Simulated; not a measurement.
# FeCo3: altered inputs and their outcomes, part 2 of 3

This session on FeCo3 sets out to alter the input in ways that users do by mistake, and trace each outcome to its cause.

DFT r2SCAN, scalar-relativistic, plane waves, PAW. Earlier steps stand in the parts before.

The input of step 2, to which the differences refer:

```yaml
crystal:
  lattice:
    - [3.53570262, 0.0, 0.0]
    - [0.0, 3.53570262, 0.0]
    - [0.0, 0.0, 3.53570262]
  atoms:
    - { symbol: Fe, position: [0.0, 0.0, 0.0], spin: 3.22 }
    - { symbol: Co, position: [0.5, 0.5, 0.0], spin: 2.09 }
    - { symbol: Co, position: [0.5, 0.0, 0.5], spin: 2.09 }
    - { symbol: Co, position: [0.0, 0.5, 0.5], spin: 2.09 }
basis:
  ecutwfc: 500
kpoints:
  mp_grid: { grid: [12, 12, 12] }
hamiltonian:
  xc: r2scan
scf:
  occupations: { method: gaussian, width: 0.1 }
output:
  forces: true
  stress: true
  eigenvalues: true
  populations: true
magnetization:
  spin_polarized: true
```

## Step 4: Trial 2

input.yaml

```yaml
crystal:
  lattice:
    - [3.53570262, 0.0, 0.0]
    - [0.0, 3.53570262, 0.0]
    - [0.0, 0.0, 3.53570262]
  atoms:
    - { symbol: Fe, position: [0.0, 0.0, 0.0], spin: 3.21 }
    - { symbol: Co, position: [1.7679, 1.7679, 0.0], spin: 2.09 }
    - { symbol: Co, position: [1.7679, 0.0, 1.7679], spin: 2.09 }
    - { symbol: Co, position: [0.0, 1.7679, 1.7679], spin: 2.09 }
basis:
  ecutwfc: 500
kpoints:
  mp_grid: { grid: [6, 6, 6] }
hamiltonian:
  xc: r2scan
scf:
  occupations: { method: gaussian, width: 0.1 }
  max_iter: 82
output:
  forces: true
  stress: true
  eigenvalues: true
  populations: true
magnetization:
  spin_polarized: true
```

Started as:

```console
> dft run input.yaml --threads 1 --pin off --max-ram 2560MiB --backend cpu --events-out ev --progress --plain --runs-dir out
```

Standard output:

```text
Warning: RAYON_NUM_THREADS=1 ignored (pool sized by the plan → 1); use --threads N
Engine: dft, aarch64-unknown-linux-gnu
Pseudopotentials: kind: paw
Pseudopotential: Fe, paw, valence charge 16, recommended cutoff 500 eV (meta_gga), Fe.paw
Pseudopotential: Co, paw, valence charge 17, recommended cutoff 500 eV (meta_gga), Co.paw
Functional definition: r2SCAN
  parameter k0 = 0.174
  parameter k1 = 0.065
  parameter a1 = 4.9479
  exchange = r2scan_x(k0 = k0, k1 = k1, a1 = a1)
  correlation = r2scan_c
Crystal: 4 atoms, lattice volume = 44.201 Å³
Basis set: ecut = 500 eV, 1141 PW (Γ), exchange–correlation on 108×108×108 points (64 copies of the dense FFT grid, shifted against one another)
Bands: 46, of which v1, the nominal top of the filled ones, is band 34 counted from 1 (33 counted from 0)
Symmetry: 6 space group operations
Space group: R3m (ITA 160), of the structure as read, at distance tolerance 3.5e-5 Å
Magnetic group: BNS 160.65 (UNI 1295), of the structure as read, at distance tolerance 3.5e-5 Å
k-points: 32 of 216 (time reversal used)
Non-local potential: Fe, projectors of the file, l = 0: 3, l = 1: 2, l = 2: 3, l = 3: 1
Non-local potential: Co, projectors of the file, l = 0: 3, l = 1: 2, l = 2: 3, l = 3: 1
PAW form: soft (Blöchl's): semilocal exchange-correlation on the pseudo side does not see the compensation charge
PAW frozen core: Fe, regenerated for the run's functional (the file was generated under x = pbe(κ = 0.804, μ = 0.2195149727645171), c = pbe(β = 0.06672455060314922))
PAW frozen core: Co, regenerated for the run's functional (the file was generated under x = pbe(κ = 0.804, μ = 0.2195149727645171), c = pbe(β = 0.06672455060314922))
PAW one-centre angular grid: Fe, 590 points (default); XC on 160 Gauss nodes
PAW one-centre angular grid: Co, 590 points (default); XC on 160 Gauss nodes
Initial density: superposition of atomic densities (chi_scale 0.1, normalization cell)
Starting moments: Σ|m| = 9.48 μB on 4 of 4 sites
Initial wavefunctions: pseudopotential atomic-orbital guess
Functional: x = r2scan, c = r2scan; τ floored in thin density (d = 2e-4 eV/Å³)
SCF iter   1: F=—  HF=-19355.396461 eV  |F-HF|=—  |Δ(HF+E_count)|=         —  Δρ=3.55e-1 (↑1.79e-1 ↓3.55e-1)  dr2=3.68e1  dr2_τ=6.82e-1  dr2_m=9.03e0  M=4.789 μB ∫|m|=4.846 μB  β_m=0.61  ethr=3.10e-3  ⟨swp⟩=9.1  Hψ=18211  notcnv=0  defer=19
Mixer restart at iter 1: flushing history
preconditioner: auto → Kerker (q_TF=auto, 2.924 Å⁻¹)  [metal: Δε(μ)=0.022 eV  Ē_g=15.387 eV  σ=0.100 eV  W_gap=0.13  n_scr=18 (ndim 8)  ℏωp=33.0 eV  f_vac=0.045  D(μ)=2.71/eV (n_scr^D=26)]
spin=Collinear: Kerker preconditioning applied to the charge; magnetization (m = ρ↑ − ρ↓) channel mixes plain (no charge-response kernel on spin).
SCF iter   2: F=—  HF=-19487.211349 eV  |F-HF|=—  |Δ(HF+E_count)|=    1.32e2  Δρ=2.63e-1 (↑1.12e-1 ↓2.63e-1)  dr2=2.78e1  dr2_τ=4.96e-1  dr2_m=4.18e0  M=3.495 μB ∫|m|=3.614 μB  β_m=0.75  ethr=3.10e-3  ⟨swp⟩=4.2  Hψ=9591  notcnv=0  defer=300  κ⁻¹=1.0e0(r=1)
SCF iter   3: F=—  HF=-19638.546870 eV  |F-HF|=—  |Δ(HF+E_count)|=    1.51e2  Δρ=1.20e-1 (↑8.86e-2 ↓1.20e-1)  dr2=2.20e1  dr2_τ=1.39e-1  dr2_m=1.90e-1  M=1.929 μB ∫|m|=2.195 μB  β_m=0.58  ethr=3.10e-3  ⟨swp⟩=4.1  Hψ=9658  notcnv=0  defer=298  κ⁻¹=9.2e-2(r=2)
SCF iter   4: F=—  HF=-19661.896732 eV  |F-HF|=—  |Δ(HF+E_count)|=    2.33e1  Δρ=8.35e-2 (↑7.83e-2 ↓8.35e-2)  dr2=1.80e1  dr2_τ=5.90e-2  dr2_m=5.52e-2  M=1.481 μB ∫|m|=1.686 μB  β_m=0.59  ethr=3.10e-3  ⟨swp⟩=3.4  Hψ=6348  notcnv=0  defer=316  κ⁻¹=2.9e-2(r=3)
SCF iter   5: F=—  HF=-19642.263964 eV  |F-HF|=—  |Δ(HF+E_count)|=    1.96e1  Δρ=1.02e-1 (↑1.02e-1 ↓5.67e-2)  dr2=2.76e0  dr2_τ=6.54e-2  dr2_m=9.78e-1  M=0.040 μB ∫|m|=0.394 μB  β_m=0.42  ethr=3.10e-3  ⟨swp⟩=4.8  Hψ=8395  notcnv=0  defer=273  κ⁻¹=3.8e-3(r=4)
SCF iter   6: F=—  HF=-19659.918578 eV  |F-HF|=—  |Δ(HF+E_count)|=    1.77e1  Δρ=3.98e-2 (↑2.62e-2 ↓3.98e-2)  dr2=9.09e-1  dr2_τ=1.45e-2  dr2_m=1.84e-1  M=1.417 μB ∫|m|=1.438 μB  β_m=1.00  ethr=3.10e-3  ⟨swp⟩=3.5  Hψ=6667  notcnv=0  defer=281  κ⁻¹=3.2e-3(r=5)
SCF iter   7: F=—  HF=-19656.921751 eV  |F-HF|=—  |Δ(HF+E_count)|=         —  Δρ=4.01e-2 (↑2.19e-2 ↓4.01e-2)  dr2=1.11e0  dr2_τ=6.17e-3  dr2_m=4.67e-2  M=2.092 μB ∫|m|=2.174 μB  β_m=1.00  ethr=1.36e-3  ⟨swp⟩=3.2  Hψ=6575  notcnv=0  defer=282
Mixer restart at iter 7: flushing history
SCF iter   8: F=—  HF=-19660.944519 eV  |F-HF|=—  |Δ(HF+E_count)|=    4.02e0  Δρ=6.14e-2 (↑2.87e-2 ↓6.14e-2)  dr2=3.01e0  dr2_τ=8.48e-3  dr2_m=1.40e-1  M=1.635 μB ∫|m|=1.737 μB  β_m=1.00  ethr=7.46e-5  ⟨swp⟩=3.2  Hψ=8425  notcnv=0  defer=283
[... 9 lines left out ...]
SCF iter  18: F=—  HF=-19660.993623 eV  |F-HF|=—  |Δ(HF+E_count)|=   1.39e-3  Δρ=2.67e-4 (↑1.43e-4 ↓2.67e-4)  dr2=4.65e-5  dr2_τ=5.69e-7  dr2_m=3.37e-6  M=1.795 μB ∫|m|=1.927 μB  β_m=1.00  ethr=2.32e-7  ⟨swp⟩=2.6  Hψ=5242  notcnv=0  defer=274  κ⁻¹=1.2e-5(r=8)
SCF iter  19: F=—  HF=-19660.993585 eV  |F-HF|=—  |Δ(HF+E_count)|=   3.80e-5  Δρ=1.26e-4 (↑1.02e-4 ↓1.26e-4)  dr2=1.12e-5  dr2_τ=2.79e-7  dr2_m=6.27e-7  M=1.797 μB ∫|m|=1.929 μB  β_m=1.00  ethr=6.95e-8  ⟨swp⟩=2.5  Hψ=5192  notcnv=0  defer=274  κ⁻¹=8.6e-6(r=8)
SCF iter  20: F=—  HF=-19660.993658 eV  |F-HF|=—  |Δ(HF+E_count)|=   7.29e-5  Δρ=6.42e-5 (↑4.99e-5 ↓6.42e-5)  dr2=2.91e-6  dr2_τ=5.75e-8  dr2_m=1.70e-7  M=1.796 μB ∫|m|=1.929 μB  β_m=1.00  ethr=1.67e-8  ⟨swp⟩=2.8  Hψ=5537  notcnv=0  defer=274  κ⁻¹=1.1e-5(r=8)
SCF iter  21: F=—  HF=-19660.993690 eV  |F-HF|=—  |Δ(HF+E_count)|=   3.19e-5  Δρ=3.50e-5 (↑2.99e-5 ↓3.50e-5)  dr2=1.12e-6  dr2_τ=1.17e-8  dr2_m=1.40e-8  M=1.796 μB ∫|m|=1.929 μB  β_m=1.00  ethr=4.34e-9  ⟨swp⟩=2.4  Hψ=5156  notcnv=0  defer=274  κ⁻¹=1.0e-6(r=8)
SCF iter  22: F=—  HF=-19660.993690 eV  |F-HF|=—  |Δ(HF+E_count)|=   2.72e-7  Δρ=2.69e-5 (↑2.50e-5 ↓2.69e-5)  dr2=7.29e-7  dr2_τ=9.66e-9  dr2_m=5.20e-9  M=1.796 μB ∫|m|=1.929 μB  β_m=1.00  ethr=1.68e-9  ⟨swp⟩=1.9  Hψ=3301  notcnv=0  defer=274  κ⁻¹=1.6e-6(r=8)
SCF iter  23: F=—  HF=-19660.993692 eV  |F-HF|=—  |Δ(HF+E_count)|=   2.07e-6  Δρ=1.44e-5 (↑1.02e-5 ↓1.44e-5)  dr2=1.08e-7  dr2_τ=2.88e-9  dr2_m=6.87e-9  M=1.796 μB ∫|m|=1.929 μB  β_m=1.00  ethr=1.09e-9  ⟨swp⟩=2.5  Hψ=4970  notcnv=0  defer=274  κ⁻¹=9.4e-7(r=8)
SCF iter  24: F=—  HF=-19660.993693 eV  |F-HF|=—  |Δ(HF+E_count)|=   3.90e-7  Δρ=8.16e-6 (↑7.01e-6 ↓8.16e-6)  dr2=3.38e-8  dr2_τ=6.31e-10  dr2_m=8.63e-10  M=1.796 μB ∫|m|=1.929 μB  β_m=1.00  ethr=1.61e-10  ⟨swp⟩=3.0  Hψ=5554  notcnv=0  defer=274  κ⁻¹=2.9e-6(r=8)
SCF iter  25: F=—  HF=-19660.993693 eV  |F-HF|=—  |Δ(HF+E_count)|=   9.43e-8  Δρ=6.76e-6 (↑4.47e-6 ↓6.76e-6)  dr2=2.29e-8  dr2_τ=2.90e-10  dr2_m=9.69e-10  M=1.796 μB ∫|m|=1.929 μB  β_m=1.00  ethr=5.04e-11  ⟨swp⟩=2.4  Hψ=5174  notcnv=0  defer=274  κ⁻¹=6.3e-5(r=8)
SCF iter  26: F=—  HF=-19660.993693 eV  |F-HF|=—  |Δ(HF+E_count)|=   3.13e-8  Δρ=4.79e-6 (↑3.03e-6 ↓4.79e-6)  dr2=1.28e-8  dr2_τ=1.67e-10  dr2_m=5.62e-10  M=1.796 μB ∫|m|=1.929 μB  β_m=1.00  ethr=3.42e-11  ⟨swp⟩=2.0  Hψ=4035  notcnv=0  defer=274  κ⁻¹=1.1e-5(r=8)
SCF iter  27: F=-19660.993693 eV  HF=-19660.993693 eV  |F-HF|=2.68e-9  |Δ(HF+E_count)|=   3.77e-8  Δρ=2.46e-6 (↑1.45e-6 ↓2.46e-6)  dr2=5.39e-9  dr2_τ=4.89e-11  dr2_m=3.28e-10  M=1.796 μB ∫|m|=1.929 μB  ethr=1.91e-11  ⟨swp⟩=13.2  Hψ=17991  notcnv=0
SCF 1 converged in 27 iterations: F = -19660.993693 eV  dr2 = 5.39e-9
this state was not tested for a lower state beside it, because the mixer in use, unlike msr1, does not test its closes by its own steps (another_mixer; see scf.mixing.algorithm and scf.lower_state_search)
SCF converged after 27 iterations
Magnetization: 1.7957 μB (34.3979 up, 32.6021 down)
Absolute magnetization: 1.9410 μB (∫|ρ↑−ρ↓|, with the PAW one-centre terms)
Spin contamination: 0.0424 ħ² per cell (⟨S²⟩ above its minimum at these occupations)
Per-site moments (μB) at R_I (Å): [(0.6238160340794408, 0.4787290936441596), (0.21152579653035972, 0.4787290936441596), (0.21152579653035988, 0.4787290936441596), (0.21152579653035966, 0.4787290936441596)]
Free energy (F): -19660.993693 eV
Harris-Foulkes:  -19660.993693 eV  (|F-HF|=2.68e-9)
Internal energy: -19660.981577 eV  (E = F + TS)
E sigma→0 (E₀):  -19660.987635 eV
Entropy (-TS):   -0.012115 eV (-3.029 meV/atom)
Fermi energy:    18.590733 eV
--- Per-component energies (eV) ---
  E_band       = -1471.907338
  E_kinetic    = 1747.064916
  E_local      = -24261.828357  (includes V_loc(G=0)·N_el)
  E_nonlocal   = 2347.971362
  E_hartree    = 10972.322030
  E_xc         = -554.072647
  E_vxc        = -810.637942  (∫ρ·V_xc dr)
  E_paw        = -6335.858334  (= ΣΔE_a)
  E_vpaw       = -2491.099594  (= ΣTr[D̂ρ^β])
  E_aug_tail   = 0.000443  (compensation charges beyond the density's cutoff)
  E_vtau       = 51.967487  (kinetic-family band-sum trace: ∫τ·v_τ [+ j·A + Jᵃ·Aᵃ] dr)
  E_ewald      = -3575.405896
  E_core_change = -1.175094  (= ΣΔE_core)
  E_smearing   = -0.012115  (= −TS)
  E_closure    = -0.000000  (closes the sum)
  Σ components = -19660.993693   (vs F -19660.993693, Δ=0.00e0)
--- Forces (eV/Å), atoms counted from 1 ---
  atom   1  Fe   246.67730508   246.67730508   246.67730508
  atom   2  Co  -248.50218934  -248.50218934   250.32689608
  atom   3  Co  -248.50218934   250.32689608  -248.50218934
  atom   4  Co   250.32689608  -248.50218934  -248.50218934
  max |Σ_I F_I| component: 1.78e-4 eV/Å
--- Stress (GPa, compression-positive) ---
     1485.722711      -5.262986      -5.262986
       -5.262986    1485.722711      -5.262986
       -5.262986      -5.262986    1485.722711
  P = ⅓ Tr σ = 1485.7227 GPa (14857.227 kbar)
--- Band table (eV; the first three rows and the last of 64) ---
  k-point 0 ↑: bands = ["-112.6491", "-87.4388", "-87.4388", "-81.1992", "-55.2025", "-55.2025", "-54.7683", "-52.7700", "-52.7700", "-52.3393", "-40.9386", "-40.9386", "-40.6212", "-38.0247", "-38.0247", "-37.5084", "-2.6300", "0.8446", "1.0680", "1.0680", "9.0074", "9.0074", "11.2208", "11.2208", "11.2591", "11.7214", "13.4279", "13.4279", "15.0090", "15.0090", "15.3551", "17.3451", "17.3451", "17.4453", "21.8732", "22.1048", "22.1048", "23.7838", "23.7838", "23.8026", "25.8391", "25.8391", "29.4752", "35.7093", "35.7093", "36.5469"]
  k-point 1 ↑: bands = ["-112.6471", "-87.4360", "-87.4327", "-81.1958", "-55.2007", "-55.1974", "-54.7644", "-52.7679", "-52.7616", "-52.3355", "-40.9380", "-40.9325", "-40.6114", "-38.0182", "-38.0122", "-37.5034", "-2.6241", "0.7990", "1.0145", "1.0901", "9.0482", "9.0726", "10.6684", "11.1558", "11.2142", "12.3924", "13.4441", "13.7633", "14.9734", "15.0169", "15.3429", "17.2949", "17.3138", "17.4167", "21.5759", "21.6039", "22.0985", "22.2483", "24.2627", "24.2858", "26.3763", "27.5524", "30.3840", "33.3413", "33.7322", "33.8483"]
  k-point 2 ↑: bands = ["-112.6478", "-87.4460", "-87.4459", "-81.2009", "-55.2019", "-55.1979", "-54.7632", "-52.7674", "-52.7561", "-52.3302", "-40.9465", "-40.9388", "-40.6091", "-38.0152", "-38.0152", "-37.5145", "-2.6149", "0.6015", "1.0091", "1.1319", "9.1364", "9.2010", "10.1865", "11.0104", "11.0396", "13.1686", "13.4763", "14.6521", "14.8945", "15.0095", "15.3052", "17.1906", "17.2206", "17.3961", "19.1504", "20.8697", "22.2644", "22.4174", "25.6444", "25.6949", "27.4911", "28.0111", "30.5941", "30.7395", "31.2378", "32.5580"]
  k-point 31 ↓: bands = ["-112.3133", "-87.0011", "-87.0011", "-80.1544", "-54.7105", "-54.7105", "-54.2110", "-52.0385", "-52.0385", "-51.4145", "-40.4749", "-40.4749", "-40.0388", "-36.6686", "-36.6575", "-36.6575", "-2.2042", "1.3484", "1.5764", "1.5764", "9.6394", "9.6394", "10.0574", "10.4317", "10.4317", "15.1430", "15.1430", "15.7476", "17.2208", "17.2208", "17.5117", "18.7455", "18.7455", "19.2200", "19.2200", "19.2921", "22.8331", "22.9922", "23.0314", "23.0314", "23.2006", "23.4694", "23.4694", "28.1017", "42.3355", "42.4603"]
--- Löwdin populations: 4 sites ---
  site symbol       q [e]    m [muB]
     0     Fe     16.0189     0.9142
     1     Co     16.6967     0.2962
     2     Co     16.6967     0.2962
     3     Co     16.6967     0.2962
  spilling = 0.013297 (of n_electrons = 67.000000)
```

Wall time 2.1 min (1 thread of Arm Neoverse V1, shared host); peak memory 0.47 GiB.

Cause: The run finishes without an error. The fault is Cartesian positions typed as fractional ones. The positions, taken modulo the cell, no longer form the crystal. It gives an energy at zero smearing 54.91 eV per atom above the sound run's, a pressure of 1485.7 GPa against 0.2, a largest force of 431.47 eV/Å against 0.00 and site moments Fe +0.62, Co +0.21 (×3) μB against Fe +2.92, Co +1.90 (×3). The cure is fractional positions.

(Part 2 of 3 ends here.)
